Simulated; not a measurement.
# Ag: response to strain

Aim: deform Ag (equal xx and yy strain of -2 %) and compute stress, forces and field gradients with LAPW, PAW and all-electron datasets made for the crystal.

Method: DFT LDA, scalar-relativistic.

## 1. The system as given

Symmetry: P6_3/mmc, No. 194, hexagonal system. The conventional cell has a = 2.886 Å, b = 2.886 Å, c = 10.000 Å, α = 90.00°, β = 90.00°, γ = 120.00°. Ag (site symmetry -6m2) is surrounded by 12 Ag at 2.89 to 3.00 Å. Ag (site symmetry -3m) has 12 Ag at 2.89 to 3.00 Å as nearest neighbours.

Structure file:

```
CELL_PARAMETERS angstrom
2.88620 0.00000 0.00000
-1.44310 2.49952 0.00000
0.00000 0.00000 10.00000
ATOMIC_POSITIONS crystal
Ag 0.33333 0.66667 0.25000
Ag 0.66667 0.33333 0.75000
Ag 0.00000 0.00000 0.00000
Ag 0.00000 0.00000 0.50000
```

Atoms are numbered in the order of the input: Ag1, Ag2, Ag3, Ag4.

## 2. The deformed structure

Space group P6_3/mmc before, P6_3/mmc after.

## 3. LAPW, all electrons

File input.yaml:

```yaml
crystal:
  lattice:
    - [2.8284749304, 0.0, 0.0]
    - [-1.4142374652, 2.4495311438, 0.0]
    - [0.0, 0.0, 10.0]
  atoms:
    - { symbol: Ag, position: [0.3333333333, 0.6666666667, 0.25] }
    - { symbol: Ag, position: [0.6666666667, 0.3333333333, 0.75] }
    - { symbol: Ag, position: [0.0, 0.0, 0.0] }
    - { symbol: Ag, position: [0.0, 0.0, 0.5] }
kpoints:
  mp_grid: { grid: [14, 14, 4] }
  band_path:
    path:
      - [0.0, 0.0, 0.0]
      - [0.5, 0.0, 0.0]
      - [0.3333333333, 0.3333333333, 0.0]
      - [0.0, 0.0, 0.0]
      - [0.0, 0.0, 0.5]
      - [0.5, 0.0, 0.5]
      - [0.3333333333, 0.3333333333, 0.5]
      - [0.0, 0.0, 0.5]
      - [0.5, 0.0, 0.5]
    npoints: 5
scf:
  occupations: { method: fermi_dirac, width: 0.08 }
hamiltonian:
  xc: lda
  pseudopotentials: { kind: all_electron, lapw: { basis_error: 0.0005 } }
output:
  forces: true
  stress: true
  eigenvalues: true
```

Run with:

```
> dft run input.yaml --threads 1 --pin off --max-ram 6144MiB --backend cpu --events-out ev --progress --plain --runs-dir out
```

Output, cut to the lines that bear on the results:

```text
LAPW: plane waves up to 8.433 Å⁻¹, error target 5.0e-4 eV per atom; small_component_spin mean_spin; Ag in spheres of 1.414 Å, 29 of its electrons in bands, Dirac shells []
[...]
Pseudopotentials: kind: all_electron
Pseudopotential: Ag, LAPW, valence charge 29, Koelling and Harmon's equation, gaussian nucleus
Functional definition: SPW92
[...]
Crystal: 4 atoms, lattice volume = 69.284 Å³
Basis set: ecut = 270.9222616388339 eV, 687 PW (Γ), exchange–correlation at level 2
Bands: 70, of which v1, the nominal top of the filled ones, is band 58 counted from 1 (57 counted from 0)
Symmetry: 24 space group operations
Space group: P63/mmc (ITA 194), of the structure as read, at distance tolerance 4.1e-5 Å
k-points: 72 of 784
[...]
SCF iter   1: F=—  HF=-578097.122396 eV  |F-HF|=—  |Δ(HF+E_count)|=         —  Δρ=2.36e-2  dr2=2.45e-1  ethr=2.10e-4  ⟨swp⟩=3.0  Hψ=32303  notcnv=0
[...]
SCF iter   9: F=-578095.945788 eV  HF=-578095.945788 eV  |F-HF|=3.78e-8  |Δ(HF+E_count)|=   2.60e-7  Δρ=6.07e-6  dr2=2.69e-8  ethr=3.64e-10  ⟨swp⟩=2.1  Hψ=14571  notcnv=0
[...]
NSCF: frozen V_eff on 41 k-points
SCF converged after 9 iterations
Free energy (F): -578095.945788 eV
[...]
E sigma→0 (E₀):  -578095.931924 eV
Entropy (-TS):   -0.027729 eV (-6.932 meV/atom)
Fermi energy:    17.999625 eV
[...]
--- Forces (eV/Å), atoms counted from 1 ---
  atom   1  Ag     0.00000000    -0.00000000     0.00000000
  atom   2  Ag    -0.00000000     0.00000000     0.00000000
  atom   3  Ag     0.00000000    -0.00000000     0.00000000
  atom   4  Ag    -0.00000000     0.00000000     0.00000000
[...]
--- Stress (GPa, compression-positive) ---
       -5.576684       0.000000       0.000000
        0.000000      -5.576684       0.000000
        0.000000       0.000000     -12.041408
  P = ⅓ Tr σ = -7.7316 GPa (-77.316 kbar)
--- Band table (eV; the first three rows and the last of 72) ---
[...]
```

Run time: 1.9 min. Hardware: 1 thread of Arm Neoverse V2, shared host; peak memory 0.85 GiB.

In short: pressure -7.73 GPa; no gap.

## 4. Frozen-core PAW

File input.yaml:

```yaml
crystal:
  lattice:
    - [2.8284749304, 0.0, 0.0]
    - [-1.4142374652, 2.4495311438, 0.0]
    - [0.0, 0.0, 10.0]
  atoms:
    - { symbol: Ag, position: [0.3333333333, 0.6666666667, 0.25] }
    - { symbol: Ag, position: [0.6666666667, 0.3333333333, 0.75] }
    - { symbol: Ag, position: [0.0, 0.0, 0.0] }
    - { symbol: Ag, position: [0.0, 0.0, 0.5] }
kpoints:
  mp_grid: { grid: [14, 14, 4] }
scf:
  occupations: { method: fermi_dirac, width: 0.08 }
hamiltonian:
  xc: lda
  pseudopotentials: { kind: paw }
output:
  forces: true
  stress: true
  eigenvalues: true
  efg: { contact_densities: true }
```

Run with:

```
> dft run input.yaml --threads 1 --pin off --max-ram 6144MiB --backend cpu --events-out ev --progress --plain --runs-dir out
```

Output, cut to the lines that bear on the results:

```text
Ag: output.efg is read without spin–orbit coupling, which moves field gradients at and beside such atoms by some per cent and up to a factor of two; PAW files take it under magnetization.noncollinear and magnetization.spin_orbit
[...]
Pseudopotentials: kind: paw
Pseudopotential: Ag, paw, valence charge 19, recommended cutoff 420 eV (normal)
[... 1 set-up line as earlier in the session ...]
[...]
Crystal: 4 atoms, lattice volume = 69.284 Å³
Basis set: ecut = 420 eV, 1353 PW (Γ)
Bands: 46, of which v1, the nominal top of the filled ones, is band 38 counted from 1 (37 counted from 0)
[... 2 set-up lines as earlier in the session ...]
k-points: 72 of 784
[...]
SCF iter   1: F=—  HF=-29832.410169 eV  |F-HF|=—  |Δ(HF+E_count)|=         —  Δρ=1.39e-2  dr2=1.15e-1  ethr=1.77e-3  ⟨swp⟩=5.6  Hψ=10616  notcnv=0  defer=95
[...]
--- Stress (GPa, compression-positive) ---
       -5.573295       0.000000       0.000000
       -0.000000      -5.573295       0.000000
        0.000000       0.000000     -12.044026
  P = ⅓ Tr σ = -7.7302 GPa (-77.302 kbar)
--- PAW observables at the nuclei: V_zz in 10²¹ V/m², potentials from the cell's mean, atoms counted from 1 ---
  atom   1  Ag V_zz =    +0.914296   η = 0.0000   by run symmetry: allowed
            electrostatic potential = -7482.547298 V   contact ρ = 944551.395790 e/Å³
  atom   2  Ag V_zz =    +0.914296   η = 0.0000   by run symmetry: allowed
            electrostatic potential = -7482.547298 V   contact ρ = 944551.395790 e/Å³
  atom   3  Ag V_zz =    +0.767422   η = 0.0000   by run symmetry: allowed
            electrostatic potential = -7482.540619 V   contact ρ = 944551.522884 e/Å³
  atom   4  Ag V_zz =    +0.767422   η = 0.0000   by run symmetry: allowed
            electrostatic potential = -7482.540619 V   contact ρ = 944551.522884 e/Å³
--- Band table (eV; the first three rows and the last of 72) ---
[...]
```

Run time: 9.4 s. Hardware: 1 thread of Arm Neoverse V2, shared host; peak memory 0.44 GiB.

Read from it: pressure -7.73 GPa; no gap; Vzz Ag1 0.91 (η = 0.00), Ag3 0.77 (η = 0.00) (10²¹ V/m²).

## 5. Datasets made for this crystal

input.yaml: that of step 4 with these lines changed.

```diff
@@ -16,3 +16,3 @@
   xc: lda
-  pseudopotentials: { kind: paw }
+  pseudopotentials: { kind: all_electron, datasets: crystal }
 output:
```

Run with:

```
> dft run input.yaml --threads 1 --pin off --max-ram 6144MiB --backend cpu --events-out ev --progress --plain --runs-dir out
```

Output, cut to the lines that bear on the results:

```text
[...]
Ag: output.efg is read without spin–orbit coupling, which moves field gradients at and beside such atoms by some per cent and up to a factor of two; PAW files take it under magnetization.noncollinear and magnetization.spin_orbit
[...]
[... 1 set-up line as earlier in the session ...]
Pseudopotential: Ag, paw, valence charge 19, recommended cutoff 260 eV (normal), Koelling and Harmon's equation, gaussian nucleus
[... 1 set-up line as earlier in the session ...]
[...]
Crystal: 4 atoms, lattice volume = 69.284 Å³
Basis set: ecut = 260 eV, 675 PW (Γ)
Bands: 27, of which v1, the nominal top of the filled ones, is band 22 counted from 1 (21 counted from 0)
[... 2 set-up lines as earlier in the session ...]
k-points: 72 of 784
[...]
        0.000000      -5.575915       0.000000
        0.000000       0.000000     -12.039736
  P = ⅓ Tr σ = -7.7305 GPa (-77.305 kbar)
  It holds what live shells' own plane waves past their cutoff add
--- PAW observables at the nuclei: V_zz in 10²¹ V/m², potentials from the cell's mean, atoms counted from 1 ---
  atom   1  Ag V_zz =    +0.935850   η = 0.0000   by run symmetry: allowed
            electrostatic potential = -7478.440703 V   contact ρ = 944532.254943 e/Å³
  atom   2  Ag V_zz =    +0.935850   η = 0.0000   by run symmetry: allowed
            electrostatic potential = -7478.440703 V   contact ρ = 944532.254943 e/Å³
  atom   3  Ag V_zz =    +0.786279   η = 0.0000   by run symmetry: allowed
            electrostatic potential = -7478.434841 V   contact ρ = 944532.388214 e/Å³
  atom   4  Ag V_zz =    +0.786279   η = 0.0000   by run symmetry: allowed
            electrostatic potential = -7478.434841 V   contact ρ = 944532.388214 e/Å³
--- Band table (eV; the first three rows and the last of 72) ---
[... band rows left out ...]
[...]
```

It took 21 s on 1 thread of Arm Neoverse V2, shared host; peak memory 0.67 GiB.

This run gives: pressure -7.73 GPa; no gap; Vzz Ag1 0.94 (η = 0.00), Ag3 0.79 (η = 0.00) (10²¹ V/m²).

## 6. Stress and forces compared

Stress (GPa, compression positive):

```csv
method,xx,yy,zz,yz,xz,xy
LAPW,-5.58,-5.58,-12.04,0.00,0.00,0.00
PAW,-5.57,-5.57,-12.04,0.00,0.00,0.00
crystal datasets,-5.58,-5.58,-12.04,0.00,0.00,0.00
```

| method | pressure (GPa) | Vzz Ag1 (10²¹ V/m²) | Vzz Ag3 (10²¹ V/m²) | SCF cycles, all passes |
| --- | --- | --- | --- | --- |
| LAPW | -7.73 | – | – | 9 |
| PAW | -7.73 | 0.91 | 0.77 | 7 |
| crystal datasets | -7.73 | 0.94 | 0.79 | 11 |

## 7. What came out

| quantity | value |
| --- | --- |
| pressure | LAPW -7.73, PAW -7.73, crystal datasets -7.73 GPa |
| largest shear or deviatoric stress (LAPW) | 4.31 GPa |

What this shows: The largest part of the stress beyond the pressure is 4.31 GPa in size, in the zz component; the atoms are carried along and not relaxed. No run of the undeformed cell stands beside it, so the pressure holds what the given cell had before the change. PAW: stress within 0.01 GPa of LAPW. Crystal datasets: stress within 0.01 GPa of LAPW.
